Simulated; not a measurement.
Program: an electronic-structure code.

The input (input.yaml):

```yaml
accuracy: low
crystal:
  lattice:
    - [0.0, 3.805, 3.805]
    - [3.805, 0.0, 3.805]
    - [3.805, 3.805, 0.0]
  atoms:
    - { symbol: Mg, position: [0.0102527, -0.04505506, 0.0361404] }
    - { symbol: O, position: [0.23909668, 0.16603852, 0.30650662] }
    - { symbol: Mg, position: [-0.03609564, -0.06010406, 0.54411446] }
    - { symbol: O, position: [0.25026546, 0.22913721, 0.83718161] }
    - { symbol: Mg, position: [-0.00928394, 0.41250906, 0.1218871] }
    - { symbol: O, position: [0.22875802, 0.7104609, 0.31130104] }
    - { symbol: Mg, position: [-0.08354122, 0.4965607, 0.54334008] }
    - { symbol: O, position: [0.16664091, 0.67513402, 0.85582756] }
    - { symbol: Mg, position: [0.50738371, -0.06654955, 0.02498834] }
    - { symbol: O, position: [0.74283434, 0.19417738, 0.30026715] }
    - { symbol: Mg, position: [0.3462084, 0.32374131, 0.44013606] }
    - { symbol: O, position: [0.79169784, 0.16981258, 0.79075842] }
    - { symbol: Mg, position: [0.53213554, 0.3913718, 0.01153584] }
    - { symbol: O, position: [0.75142605, 0.70444411, 0.26723183] }
    - { symbol: Mg, position: [0.50347684, 0.48261023, 0.55359764] }
    - { symbol: O, position: [0.80280048, 0.58999506, 0.87542256] }
    - { symbol: Au, position: [0.48785131, 0.86341403, 0.65549494], spin: 1.0 }
magnetization:
  spin_polarized: true
basis:
  ecutwfc: 420.0
kpoints:
  mp_grid: { grid: [2, 2, 2] }
hamiltonian:
  xc: pbe
  pseudopotentials: { kind: paw, paw: { folder: soft_1 } }
scf:
  occupations: { method: fermi_dirac, width: 0.05 }
  lower_state_search: "off"
  max_iter: 2
md:
  timestep: 1
  n_steps: 25
  ensemble: nve
  temperature: 1260.0
  initial_velocities: maxwell_boltzmann
  seed: 194988
```

Run as:

```bash
$ dft run input.yaml --threads 2 --pin off --max-ram 5120MiB --backend cpu --events-out ev --progress --plain --runs-dir out
```

Q: Does this input run?

A: No converged result was reached.

```
[...]
Error: did not converge after 2 iterations: dr2 = 5.54e0 (threshold 1.00e-7), under the density mixer `msr1`, which `scf.mixing.algorithm: auto` chose by the deck's other keys (type `scf.mixing.algorithm: msr1` to keep it); raise `scf.max_iter`, which need not help a stalled SCF, or adjust the mixing (`scf.mixing`) or, under a smearing, its width (`scf.occupations.width`, in either direction: another width is another result); this run sums exchange and correlation on more points than the dense …
```

The run behind this (17 atoms in its input, 2 SCF iterations) lasted 1.6 s of wall time on 2 threads of Intel Xeon at 2.6 GHz (Ice Lake), with a peak memory of 0.49 GiB. The host was shared, and the program was a development build.
